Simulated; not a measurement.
## CdPbS2 under changes of volume

One of the cells (23.851 Å³/atom); the others are scaled copies at fixed shape and fractional positions:

```
Pb Cd S
1.0
     2.03929    1.17738    6.62259
    -2.03929    1.17738    6.62259
     0.00000   -2.35477    6.62259
Pb Cd S
1 1 2
Cartesian
  0.0000 0.0000 9.9339
  0.0000 0.0000 0.0000
  0.0000 0.0000 5.1402
  0.0000 0.0000 14.7275
```

The cell comes from a database or a generator and needn't be the stable form of this composition.

| Quantity | Value |
| --- | --- |
| Program | unnamed code |
| Functional | r2SCAN |
| Potentials or basis | built-in PAW |
| Cutoff | 500 eV (not typed: the program's choice for these potentials) |
| k mesh | 8 × 8 × 8 |
| Occupations | fermi-dirac, width 0.05 eV |
| Spin | no spin polarisation |

| volume (Å³/atom) | energy over the lowest point (meV/atom) | pressure (GPa) | gap on the mesh (eV) | largest force (eV/Å) |
| --- | --- | --- | --- | --- |
| 22.420 | 7.63 | 2.9 | 1.14 | 0.015 |
| 22.897 | 1.49 | 1.3 | 1.18 | 0.013 |
| 23.374 | 0.00 | -0.2 | 1.23 | 0.010 |
| 23.851 | 2.65 | -1.5 | 1.26 | 0.006 |
| 24.329 | 9.00 | -2.7 | 1.29 | 0.002 |
| 24.806 | 18.66 | -3.8 | 1.32 | 0.002 |
| 25.283 | ? | ? | ? | ? |

Q: What does the run at 25.283 Å³/atom give?

A: Energy over the lowest point 31.27 meV/atom; pressure -4.7 GPa; gap on the mesh 1.35 eV; largest force 0.007 eV/Å.

Worked out: A Birch-Murnaghan fit of order 3 (a polynomial in V^(-2/3)) to the other rows has its minimum at 23.30 Å³/atom with B0 = V·E''(V) = 69 GPa and B' = 4.5 at fixed shape and positions, which overstates the stiffness. It gives 31.26 meV/atom at 25.283 Å³/atom, against the run's 31.27, and -dE/dV = -4.7 GPa, against -4.7. A parabola through the other rows of the gap, of slope 1.11 eV per unit of ln V there, extrapolates to 1.34 eV, against the run's 1.35.

Energies are extrapolated to zero smearing.

Caveats: spin-orbit coupling is left out, which as a rule narrows the gap of such compounds by several tenths of an eV; the PAW data sets come from PBE, with cores solved anew for the run's functional, which leaves a small shift of forces and pressure.

A mesh can miss the band edges.

Timing: 7 timed runs behind this (r2SCAN single point; inputs of 4 atoms) took 11 to 17 s of wall time each (median 12 s), on 2 threads of Arm Neoverse V2. Launch command: `dft run input.yaml --threads 2 --pin off --max-ram 5632MiB --backend cpu --events-out ev --progress --plain --runs-dir out`. The hosts were shared with other jobs. The program was a development build.
